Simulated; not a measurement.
# P3N5: one candidate structure, part 3 of 3

Aim: relax P3N5 from this start, structure listed in a database for this formula (C2/c, No. 15), and see where it ends.

DFT PBE, scalar-relativistic, plane waves, PAW. The steps go on from the part before.

## 4. The relaxation

Input file input.yaml:

```yaml
crystal:
  lattice:
    - [4.0996896244, -2.950477514, 0.0]
    - [4.0996896244, 2.950477514, 0.0]
    - [-4.0075822092, 0.0, 8.3474017463]
  atoms:
    - { symbol: P, position: [0.4825154216, 0.5174845784, 0.75] }
    - { symbol: P, position: [0.9296657405, 0.3379663785, 0.0551220951] }
    - { symbol: P, position: [0.3379663785, 0.9296657405, 0.5551220951] }
    - { symbol: P, position: [0.0703342595, 0.6620336215, 0.9448779049] }
    - { symbol: P, position: [0.6620336215, 0.0703342595, 0.4448779049] }
    - { symbol: P, position: [0.5174845784, 0.4825154216, 0.25] }
    - { symbol: "N", position: [0.2103432588, 0.4996937239, 0.0999420741] }
    - { symbol: "N", position: [0.4934391042, 0.7703323877, 0.6915776173] }
    - { symbol: "N", position: [0.7896567412, 0.5003062761, 0.9000579259] }
    - { symbol: "N", position: [0.5003062761, 0.7896567412, 0.4000579259] }
    - { symbol: "N", position: [0.2296676123, 0.5065608958, 0.8084223827] }
    - { symbol: "N", position: [0.5065608958, 0.2296676123, 0.3084223827] }
    - { symbol: "N", position: [0.0, 0.0, 0.0] }
    - { symbol: "N", position: [0.4996937239, 0.2103432588, 0.5999420741] }
    - { symbol: "N", position: [0.7703323877, 0.4934391042, 0.1915776173] }
    - { symbol: "N", position: [0.0, 0.0, 0.5] }
basis:
  ecutwfc: 420
kpoints:
  mp_grid: { grid: [6, 6, 4] }
hamiltonian:
  xc: pbe
scf:
  occupations: { method: gaussian, width: 0.02 }
output:
  forces: true
  stress: true
  eigenvalues: true
  write_density: true
  write_potential: true
  elf: true
  volumetric_format: npy
relax:
  adjacent_minimum: "off"
  f_tol: 0.01
  max_steps: 80
  cell: { stress_tol: 0.05 }
```

Run with:

```bash
$ dft run input.yaml --threads 1 --pin off --max-ram 2560MiB --backend cpu --events-out ev --progress --plain --runs-dir out
```

Output:

```text
Warning: RAYON_NUM_THREADS=1 ignored (pool sized by the plan → 1); use --threads N
Engine: dft, x86_64-unknown-linux-gnu
Pseudopotentials: kind: paw
Pseudopotential: P, paw, valence charge 5, recommended cutoff 420 eV (normal), P.paw
Pseudopotential: N, paw, valence charge 5, recommended cutoff 420 eV (normal), N.paw
Functional definition: PBE
  parameter kappa = 0.804
  parameter beta = 0.06672455060314922
  exchange = pbe_x(kappa = kappa, mu = beta*pi^2/3)
  correlation = pbe_c(beta = beta)
Crystal: 16 atoms, lattice volume = 201.941 Å³
Basis set: ecut = 420 eV, 3971 PW (Γ), exchange–correlation on 72×72×128 points (8 copies of the dense FFT grid, shifted against one another)
Bands: 56, of which v1, the nominal top of the filled ones, is band 40 counted from 1 (39 counted from 0)
Symmetry: 4 space group operations
Space group: C2/c (ITA 15), of the structure as read, at distance tolerance 5.9e-5 Å
k-points: 47 of 144
Non-local potential: P, projectors of the file, l = 0: 2, l = 1: 2, l = 2: 2
Non-local potential: N, projectors of the file, l = 0: 2, l = 1: 2, l = 2: 1
PAW form: soft (Blöchl's): semilocal exchange-correlation on the pseudo side does not see the compensation charge
PAW one-centre angular grid: P, 110 points (default); XC on 64 Gauss nodes
PAW one-centre angular grid: N, 110 points (default); XC on 64 Gauss nodes
Initial density: superposition of atomic densities (neutral atoms: chi_scale 0, normalization atom), corrected by the library's trained network
Initial wavefunctions: pseudopotential atomic-orbital guess
Functional: x = pbe(κ = 0.804, μ = 0.2195149727645171), c = pbe(β = 0.06672455060314922)
SCF iter   1: F=—  HF=-8378.300259 eV  |F-HF|=—  |Δ(HF+E_count)|=         —  Δρ=4.04e-3  dr2=1.73e-2  ethr=1.77e-3  ⟨swp⟩=9.0  Hψ=15967  notcnv=0  defer=166
preconditioner: auto → Resta (q_TF=auto, 2.338 Å⁻¹)  ε∞=3.6  [insulator: Δε(μ)=3.569 eV  Ē_g=14.603 eV  σ=0.020 eV  W_gap=1.00  n_scr=46 (ndim 8)  ℏωp=23.4 eV  f_vac=0.122  D(μ)=0.00/eV (n_scr^D=0)  ε∞_Penn≈3.6]
SCF iter   2: F=—  HF=-8378.302061 eV  |F-HF|=—  |Δ(HF+E_count)|=   1.80e-3  Δρ=2.07e-3  dr2=3.45e-3  ethr=2.16e-5  ⟨swp⟩=3.7  Hψ=5535  notcnv=0  defer=479
SCF iter   3: F=—  HF=-8378.303679 eV  |F-HF|=—  |Δ(HF+E_count)|=   1.62e-3  Δρ=6.17e-4  dr2=6.06e-4  ethr=4.32e-6  ⟨swp⟩=2.9  Hψ=4258  notcnv=0  defer=479
SCF iter   4: F=—  HF=-8378.303758 eV  |F-HF|=—  |Δ(HF+E_count)|=   7.83e-5  Δρ=1.40e-4  dr2=3.21e-5  ethr=7.57e-7  ⟨swp⟩=2.6  Hψ=4381  notcnv=0  defer=479
SCF iter   5: F=—  HF=-8378.303888 eV  |F-HF|=—  |Δ(HF+E_count)|=   1.30e-4  Δρ=4.77e-5  dr2=4.49e-6  ethr=4.01e-8  ⟨swp⟩=2.6  Hψ=4429  notcnv=0  defer=479
SCF iter   6: F=—  HF=-8378.303894 eV  |F-HF|=—  |Δ(HF+E_count)|=   6.05e-6  Δρ=2.41e-5  dr2=1.10e-6  ethr=5.61e-9  ⟨swp⟩=2.0  Hψ=4040  notcnv=0  defer=479
SCF iter   7: F=-8378.303894 eV  HF=-8378.303894 eV  |F-HF|=9.43e-8  |Δ(HF+E_count)|=   3.34e-7  Δρ=5.28e-6  dr2=6.76e-8  ethr=1.25e-10  ⟨swp⟩=22.6  Hψ=27152  notcnv=0
SCF 1 converged in 7 iterations: F = -8378.303894 eV  dr2 = 6.76e-8
relax step   1: F+E_penalty+E_count = -8378.30389406 eV  Δ(F+E_penalty+E_count) = +0.000e0 eV  max|allowed force component| = 1.644e-2 eV/Å  Δτ_max = 0.0000 Å  P = +0.161 GPa  Ω = 201.941 Å³  (7 SCF iters, dr2 threshold 1.00e-7 eV, accepted)
Crystal: 16 atoms, lattice volume = 202.041 Å³
Basis set: ecut = 420 eV, 3975 PW (Γ), exchange–correlation on 72×72×128 points (8 copies of the dense FFT grid, shifted against one another)
Initial density: handed on by an earlier stage of this run
Initial wavefunctions: those handed on with the density
iter 1 solved again at ethr=3.57e-8 eV; its pass at ethr=3.10e-3 eV (dr2=2.85e-5 eV) is discarded
SCF iter   1: F=—  HF=-8378.303755 eV  |F-HF|=—  |Δ(HF+E_count)|=         —  Δρ=1.22e-4  dr2=2.85e-5  ethr=3.57e-8  ⟨swp⟩=3.9  Hψ=9909  notcnv=0
preconditioner: auto → Resta (q_TF=auto, 2.338 Å⁻¹)  ε∞=3.6  [insulator: Δε(μ)=3.558 eV  Ē_g=14.602 eV  σ=0.020 eV  W_gap=1.00  n_scr=46 (ndim 8)  ℏωp=23.4 eV  f_vac=0.121  D(μ)=0.00/eV (n_scr^D=0)  ε∞_Penn≈3.6]
SCF iter   2: F=—  HF=-8378.303734 eV  |F-HF|=—  |Δ(HF+E_count)|=   2.15e-5  Δρ=4.75e-5  dr2=3.73e-6  ethr=3.56e-8  ⟨swp⟩=2.3  Hψ=4281  notcnv=0
SCF iter   3: F=—  HF=-8378.303733 eV  |F-HF|=—  |Δ(HF+E_count)|=   8.50e-7  Δρ=1.75e-5  dr2=6.08e-7  ethr=4.66e-9  ⟨swp⟩=2.3  Hψ=4493  notcnv=0
SCF iter   4: F=-8378.303733 eV  HF=-8378.303733 eV  |F-HF|=1.39e-8  |Δ(HF+E_count)|=   3.66e-8  Δρ=3.91e-6  dr2=4.08e-8  ethr=1.15e-10  ⟨swp⟩=18.3  Hψ=27860  notcnv=0
SCF 2 converged in 4 iterations: F = -8378.303733 eV  dr2 = 4.08e-8
  Residual-converged pass: ⟨swp⟩=1.0  Hψ=2821  notcnv=0  max |occ|·‖R‖ = 7.1e-9 eV (tolerance 1.0e-8 eV)  dr2=4.08e-8  dr2_onsite=1.10e-9  max |Δocc| = 0.0e0
relax step   2: F+E_penalty+E_count = -8378.30373278 eV  Δ(F+E_penalty+E_count) = +1.613e-4 eV  max|allowed force component| = 1.419e-2 eV/Å  Δτ_max = 0.0005 Å  P = +0.078 GPa  Ω = 202.041 Å³  energy of the carried Pulay correction = -2.783e-4 eV  (4 SCF iters, dr2 threshold 9.21e-8 eV, accepted)
Crystal: 16 atoms, lattice volume = 202.177 Å³
iter 1 solved again at ethr=7.86e-8 eV; its pass at ethr=3.10e-3 eV (dr2=6.28e-5 eV) is discarded
SCF iter   1: F=—  HF=-8378.303375 eV  |F-HF|=—  |Δ(HF+E_count)|=         —  Δρ=1.92e-4  dr2=6.59e-5  ethr=7.86e-8  ⟨swp⟩=4.0  Hψ=11147  notcnv=0
preconditioner: auto → Resta (q_TF=auto, 2.338 Å⁻¹)  ε∞=3.6  [insulator: Δε(μ)=3.558 eV  Ē_g=14.597 eV  σ=0.020 eV  W_gap=1.00  n_scr=46 (ndim 8)  ℏωp=23.4 eV  f_vac=0.121  D(μ)=0.00/eV (n_scr^D=0)  ε∞_Penn≈3.6]
SCF iter   2: F=—  HF=-8378.303346 eV  |F-HF|=—  |Δ(HF+E_count)|=   2.85e-5  Δρ=8.23e-5  dr2=1.05e-5  ethr=7.86e-8  ⟨swp⟩=2.9  Hψ=4805  notcnv=0
SCF iter   3: F=—  HF=-8378.303444 eV  |F-HF|=—  |Δ(HF+E_count)|=   9.79e-5  Δρ=2.64e-5  dr2=1.30e-6  ethr=1.32e-8  ⟨swp⟩=2.1  Hψ=4453  notcnv=0
SCF iter   4: F=—  HF=-8378.303444 eV  |F-HF|=—  |Δ(HF+E_count)|=   9.19e-8  Δρ=6.60e-6  dr2=1.05e-7  ethr=1.63e-9  ⟨swp⟩=3.0  Hψ=5086  notcnv=0
SCF iter   5: F=—  HF=-8378.303444 eV  |F-HF|=—  |Δ(HF+E_count)|=   5.09e-8  Δρ=4.24e-6  dr2=3.54e-8  ethr=3.19e-11  ⟨swp⟩=19.0  Hψ=23427  notcnv=0
SCF iter   6: F=-8378.303444 eV  HF=-8378.303444 eV  |F-HF|=2.84e-9  |Δ(HF+E_count)|=   3.12e-9  Δρ=9.70e-7  dr2=1.89e-9  ethr=3.19e-11  ⟨swp⟩=10.1  Hψ=16149  notcnv=0
SCF 3 converged in 6 iterations: F = -8378.303444 eV  dr2 = 1.89e-9
relax step   3: F+E_penalty+E_count = -8378.30344399 eV  Δ(F+E_penalty+E_count) = +2.888e-4 eV  max|allowed force component| = 6.904e-3 eV/Å  Δτ_max = 0.0009 Å  P = -0.018 GPa  Ω = 202.177 Å³  energy of the carried Pulay correction = -6.529e-4 eV  (6 SCF iters, dr2 threshold 2.56e-8 eV, accepted)
Initial wavefunctions: pseudopotential atomic-orbital guess (no wavefunctions were taken with the density)
iter 1 solved again at ethr=2.81e-7 eV; its pass at ethr=3.10e-3 eV (dr2=2.25e-4 eV) is discarded
SCF iter   1: F=—  HF=-8378.304010 eV  |F-HF|=—  |Δ(HF+E_count)|=         —  Δρ=7.46e-6  dr2=1.70e-8  ethr=2.81e-7  ⟨swp⟩=5.8  Hψ=25498  notcnv=0
eigensolver tolerance schedule: the retry pair's looser diagonalisation over-reported the residual by 13244.19 of it (diagonalisation noise at an unbounded share of the residual, at the tolerance the schedule requests for it); recorded, not acted on — ethr = c·dr2/N_el stays at c = 1.0e-1
preconditioner: auto → Resta (q_TF=auto, 2.338 Å⁻¹)  ε∞=3.6  [insulator: Δε(μ)=3.559 eV  Ē_g=14.598 eV  σ=0.020 eV  W_gap=1.00  n_scr=46 (ndim 8)  ℏωp=23.4 eV  f_vac=0.121  D(μ)=0.00/eV (n_scr^D=0)  ε∞_Penn≈3.6]
SCF iter   2: F=—  HF=-8378.304099 eV  |F-HF|=—  |Δ(HF+E_count)|=   8.92e-5  Δρ=3.88e-6  dr2=5.34e-9  ethr=2.12e-11  ⟨swp⟩=4.3  Hψ=7227  notcnv=0
SCF iter   3: F=—  HF=-8378.304099 eV  |F-HF|=—  |Δ(HF+E_count)|=   1.80e-7  Δρ=1.67e-6  dr2=9.23e-10  ethr=6.67e-12  ⟨swp⟩=2.4  Hψ=4286  notcnv=0
SCF iter   4: F=-8378.304099 eV  HF=-8378.304099 eV  |F-HF|=1.64e-11  |Δ(HF+E_count)|=   3.80e-8  Δρ=2.57e-7  dr2=1.46e-10  ethr=1.00e-12  ⟨swp⟩=10.3  Hψ=18643  notcnv=0
SCF 4 converged in 4 iterations: F = -8378.304099 eV  dr2 = 1.46e-10
relax step   4: F+E_penalty+E_count = -8378.30409932 eV  Δ(F+E_penalty+E_count) = -6.553e-4 eV  max|allowed force component| = 6.910e-3 eV/Å  Δτ_max = 0.0000 Å  P = -0.012 GPa  Ω = 202.177 Å³  stress off target by 4.12e-2 GPa  SCF on the basis re-selected at this cell (its energy is not comparable with the rows above)  (4 SCF iters)
basis re-selected at this cell: Δ(F+E_penalty+E_count) = -6.553e-4 eV, ΔP = +0.006 GPa vs the last step (what re-selecting the basis moved, of the pressure what is left beyond the Pulay correction that the steps carried, after the strain that the cell walked since its last selection, with what the two solves' SCF thresholds leave and, on support functions, any second-order correction that the steps lacked; it is no measure of the basis error at this ecutwfc). This SCF's stress stands 4.12e-2 GPa from its target on what of the cell is left free (relax.cell.stress_tol is 5.00e-2 GPa) and its largest allowed force component is 6.91e-3 eV/Å (relax.f_tol is 1.00e-2 eV/Å): within both
SCF converged after 4 iterations
Free energy (F): -8378.304099 eV
Harris-Foulkes:  -8378.304099 eV  (|F-HF|=1.64e-11)
Internal energy: -8378.304099 eV  (E = F + TS)
E sigma→0 (E₀):  -8378.304099 eV
Fermi energy:    7.340914 eV
--- Per-component energies (eV) ---
  E_band       = -208.506118
  E_kinetic    = 1812.427567
  E_local      = -3886.185788  (includes V_loc(G=0)·N_el)
  E_nonlocal   = 640.342221
  E_hartree    = 1307.144702
  E_xc         = -983.658454
  E_vxc        = -1146.483095  (∫ρ·V_xc dr)
  E_paw        = -4693.873425  (= ΣΔE_a)
  E_vpaw       = -242.897498  (= ΣTr[D̂ρ^β])
  E_aug_tail   = 0.001059  (compensation charges beyond the density's cutoff)
  E_ewald      = -2574.501979
  E_smearing   = -0.000000  (= −TS)
  E_closure    = 0.000000  (closes the sum)
  Σ components = -8378.304099   (vs F -8378.304099, Δ=0.00e0)
--- Forces (eV/Å), atoms counted from 1 ---
  atom   1  P     -0.00000000     0.00017428     0.00000000
  atom   2  P      0.00450561    -0.00103440     0.00495447
  atom   3  P      0.00450561     0.00103440     0.00495447
  atom   4  P     -0.00450561     0.00103440    -0.00495447
  atom   5  P     -0.00450561    -0.00103440    -0.00495447
  atom   6  P      0.00000000    -0.00017428     0.00000000
  atom   7  N     -0.00268302    -0.00048417     0.00184898
  atom   8  N     -0.00375923    -0.00046677    -0.00690978
  atom   9  N      0.00268302     0.00048417    -0.00184898
  atom  10  N      0.00268302    -0.00048417    -0.00184898
  atom  11  N      0.00375923    -0.00046677     0.00690978
  atom  12  N      0.00375923     0.00046677     0.00690978
  atom  13  N     -0.00000000     0.00000000     0.00000000
  atom  14  N     -0.00268302     0.00048417     0.00184898
  atom  15  N     -0.00375923     0.00046677    -0.00690978
  atom  16  N      0.00000000     0.00000000     0.00000000
  max |Σ_I F_I| component: 0.00e0 eV/Å
--- Stress (GPa, compression-positive) ---
       -0.035634       0.000000      -0.012727
        0.000000       0.011140      -0.000000
       -0.012732      -0.000000      -0.011815
  P = ⅓ Tr σ = -0.0121 GPa (-0.121 kbar)
--- Band table (eV; the first three rows and the last of 47) ---
  k-point 0: bands = ["-14.7853", "-14.0813", "-12.9644", "-10.8616", "-10.6969", "-10.4699", "-10.4424", "-10.2867", "-10.2068", "-9.7704", "-7.1283", "-6.9343", "-6.8823", "-4.1272", "-4.0496", "-3.2798", "-2.7333", "-2.1256", "-1.5991", "-1.5710", "-0.7534", "-0.7441", "-0.7236", "-0.2011", "1.6922", "2.1648", "2.2587", "2.2857", "2.3027", "2.8848", "2.9180", "3.0601", "3.1062", "3.6482", "3.7828", "4.2699", "4.3989", "4.7460", "5.1944", "5.5614", "9.8086", "9.9959", "10.6458", "10.7967", "10.9000", "11.0021", "11.3243", "11.8409", "11.9530", "12.0359", "12.0935", "13.0299", "13.3101", "13.5942", "13.7442", "13.8470"]
  k-point 1: bands = ["-14.7184", "-14.2541", "-12.6810", "-11.4037", "-10.5185", "-10.4703", "-10.4518", "-10.3320", "-9.9441", "-9.7244", "-7.3954", "-7.1014", "-6.3547", "-4.7853", "-3.5112", "-3.1463", "-2.8293", "-2.2923", "-1.5637", "-1.4871", "-0.9154", "-0.7605", "-0.5364", "-0.2445", "1.7788", "2.0994", "2.1688", "2.2144", "2.4830", "2.8139", "2.9735", "3.0172", "3.2303", "3.6785", "3.6825", "4.1817", "4.4849", "4.8046", "5.1396", "5.4742", "9.8198", "9.9128", "10.5646", "10.7700", "11.1114", "11.2117", "11.4428", "11.9011", "11.9939", "12.0471", "12.1444", "12.9299", "13.0904", "13.1915", "13.6294", "13.7825"]
  k-point 2: bands = ["-14.5268", "-14.5268", "-12.0873", "-12.0873", "-10.4731", "-10.4731", "-10.4136", "-10.4136", "-9.7138", "-9.7138", "-7.3809", "-7.3809", "-5.5850", "-5.5850", "-3.0587", "-3.0587", "-2.7750", "-2.7750", "-1.4491", "-1.4491", "-0.8860", "-0.8860", "-0.3637", "-0.3637", "1.9515", "1.9515", "2.1667", "2.1667", "2.6691", "2.6691", "2.9577", "2.9577", "3.4764", "3.4764", "3.9173", "3.9173", "4.6864", "4.6864", "5.2645", "5.2645", "9.8207", "9.8207", "10.6836", "10.6836", "11.4149", "11.4149", "11.5766", "11.5766", "12.0707", "12.0707", "12.4385", "12.4385", "13.2339", "13.2339", "13.4466", "13.4466"]
  k-point 46: bands = ["-13.9162", "-13.9162", "-12.5760", "-12.5760", "-11.8145", "-11.8145", "-10.0490", "-10.0490", "-9.8549", "-9.8549", "-5.8157", "-5.8157", "-4.9323", "-4.9323", "-3.4692", "-3.4692", "-2.4854", "-2.4854", "-1.6802", "-1.6802", "-1.1664", "-1.1664", "-0.2930", "-0.2930", "1.4036", "1.4036", "1.8652", "1.8652", "2.5933", "2.5933", "3.0213", "3.0213", "3.2900", "3.2900", "3.8613", "3.8613", "4.5632", "4.5632", "4.8168", "4.8168", "9.7887", "9.7887", "10.4095", "10.4095", "11.1246", "11.1246", "12.3369", "12.3369", "12.4694", "12.4694", "13.2769", "13.2769", "13.5936", "13.5936", "14.2578", "14.2578"]
--- Relaxed structure (3 steps of the walk, 3 accepted, 1 SCFs on fresh bases) ---
  F+E_penalty+E_count = -8378.30409932 eV   max|allowed force component| = 6.910e-3 eV/Å   (the final SCF, on the basis selected at the relaxed cell)
  cell:  # Å, volume = 202.1768 Å³
    - [4.10087853634269, -2.952026350802336, 0.0011091951146280181]
    - [4.10087853634269, 2.952026350802336, 0.0011091951146280177]
    - [-4.006485971362809, -4.1162921662548297e-19, 8.349255559486608]
  atoms:
    - { symbol: P, position: [0.4825438555523594, 0.5174561444476404, 0.7499999999999999] }
    - { symbol: P, position: [0.92976811305154, 0.33787022616106743, 0.05514150701941776] }
    - { symbol: P, position: [0.3378702261610673, 0.9297681130515397, 0.5551415070194178] }
    - { symbol: P, position: [0.07023188694846011, 0.6621297738389327, 0.9448584929805823] }
    - { symbol: P, position: [0.6621297738389326, 0.07023188694846005, 0.4448584929805822] }
    - { symbol: P, position: [0.5174561444476404, 0.4825438555523595, 0.24999999999999997] }
    - { symbol: N, position: [0.210266552454423, 0.4995833143892094, 0.09994674357092916] }
    - { symbol: N, position: [0.4932679763056838, 0.7701533002237224, 0.6914548044890187] }
    - { symbol: N, position: [0.7897334475455771, 0.5004166856107906, 0.9000532564290709] }
    - { symbol: N, position: [0.5004166856107906, 0.7897334475455771, 0.40005325642907086] }
    - { symbol: N, position: [0.22984669977627747, 0.5067320236943158, 0.8085451955109811] }
    - { symbol: N, position: [0.5067320236943159, 0.22984669977627756, 0.30854519551098125] }
    - { symbol: N, position: [7.446224201052635e-22, -7.446224201052635e-22, 3.3954631861272976e-42] }
    - { symbol: N, position: [0.4995833143892094, 0.210266552454423, 0.5999467435709291] }
    - { symbol: N, position: [0.7701533002237224, 0.49326797630568386, 0.19145480448901878] }
    - { symbol: N, position: [0.0, 0.0, 0.49999999999999994] }
```

Wall time 2.7 min (1 thread of Intel Xeon Platinum 8375C at 2.90GHz (Ice Lake), shared host); peak memory 0.74 GiB.

Step by step:

| step | energy from step 1 (eV/cell) | largest force component (eV/Å) | pressure (GPa) | volume (Å³) |
| --- | --- | --- | --- | --- |
| 1 | 0.0000 | 0.0164 | 0.16 | 201.94 |
| 2 | 0.0002 | 0.0142 | 0.08 | 202.04 |
| 3 | 0.0005 | 0.0069 | -0.02 | 202.18 |
| 4 | -0.0002 | 0.0069 | -0.01 | 202.18 |

Step 1 is the start. Step 4 repeats the geometry before it on a plane-wave basis chosen anew for that cell, so its energy need not be comparable with the rows above.

Lengths and angles in the start's conventional setting:

|  | before | after | change |
| --- | --- | --- | --- |
| a (Å) | 8.199 | 8.202 | 0.0 % |
| b (Å) | 5.901 | 5.904 | +0.1 % |
| c (Å) | 9.260 | 9.261 | 0.0 % |
| β (°) | 115.65 | 115.62 | 0.0 % |
| volume (Å³/atom) | 12.62 | 12.64 | +0.1 % |
| shortest distance (Å) | 1.559 | 1.560 | 0.0 % |
| space group (0.01 Å) | C2/c | C2/c | same |

The run keeps the 4 symmetry operations of the start, so it could not have lowered the symmetry.

Axes a, b and c in the maps are those of this run's conventional cell (a, b, c = 8.202, 5.904, 9.261 Å).

Density in a lattice plane of the grid's cell (edges 5.90 and 9.26 Å, at 0.132 of the third edge), which holds P and N.

Ten even steps from ' ' (0.01 e/Å³) to '@' (3.68 e/Å³):
```
      ..--++++::                
      ..==@@@@**..              
        ::**##==..              
          ............          
                ..--++==..      
                ::##@@%%--..    
                ..==####--..    
                  ..::--::......
..                  ....    ..::
                    ..::::......
                  ::++++--..    
                ..**@@@@==..    
                ..==##**::      
            ............        
        ..==++--..              
      ..--%%@@##::              
      ..--####==..              
  ......::--::..                
..::..    ....                  
  ......::::..                  
```
Columns run along the first of these edges and rows up along the second, over one cell in 16 and 20 even steps from the bottom left corner. Atoms in the plane (fractional): P at (0.20, 0.06), P at (0.80, 0.56), N at (0.64, 0.69), N at (0.36, 0.90), N at (0.64, 0.40), N at (0.36, 0.19).

ELF in the same plane.

Ten even steps from ' ' (0.00) to '@' (0.85):
```
--::--**@@@@%%@@%%--        ..--
    ..##@@==::@@@@==..          
    ..##@@@@##@@##--::::..      
      ::**####++--++####**--    
          ....::##@@@@@@@@**::  
            ..++@@%%::++@@##::  
--..        ..**@@@@**%%@@##==--
##++--..      ::++##%%@@**..--##
####++::          ::====    ::%%
****==..        ::++%%@@##::--**
----..        --%%@@%%@@@@**--::
            ..==@@@@::==@@##..  
        ..::::--##@@##@@@@##..  
      --**####++--++####**::    
    ::**@@@@@@@@##::....        
    ::##@@++::%%@@++..          
----==##@@%%**@@@@**..        ..
####--..**@@%%##++::      ..--++
##%%::    ====::          ::++##
****--::%%@@%%++::        ..==**
```
Columns run along the first of these edges and rows up along the second, over one cell in 16 and 20 even steps from the bottom left corner. Atoms in the plane (fractional): P at (0.20, 0.06), P at (0.80, 0.56), N at (0.64, 0.69), N at (0.36, 0.90), N at (0.64, 0.40), N at (0.36, 0.19).

Both are smooth fields of the valence electrons: close to the nuclei they are not physical.

Outside the cores ELF peaks at 0.91 on the P–N line, 0.8 Å from P; 0.88 beside N, off the lines to its neighbours, 0.7 Å from N.

## 5. Results

This closing draws on all 3 parts. Changes of volume or cell count from the first structure of part 1.

Formation energies count from the elements, computed with the same settings in runs not shown here.

```
                          quantity                                                                       value
               cell (conventional)  a = 8.202 Å, b = 5.904 Å, c = 9.261 Å, α = 90.00°, β = 115.62°, γ = 90.00°
                       space group                                                               C2/c (No. 15)
                            volume                                                               12.64 Å³/atom
                   gap on the mesh                                                                     3.56 eV
formation energy from the elements                                                              -0.258 eV/atom
```

**Reading.** The space group stayed C2/c, and from the first guess the volume went from 12.24 to 12.64 Å³/atom. With -0.26 eV/atom it lies under the elements, which doesn't yet make it stable against other compounds of them.

These are semilocal Kohn-Sham gaps, which aren't the measured quantity. Such gaps usually fall short of the measured ones.
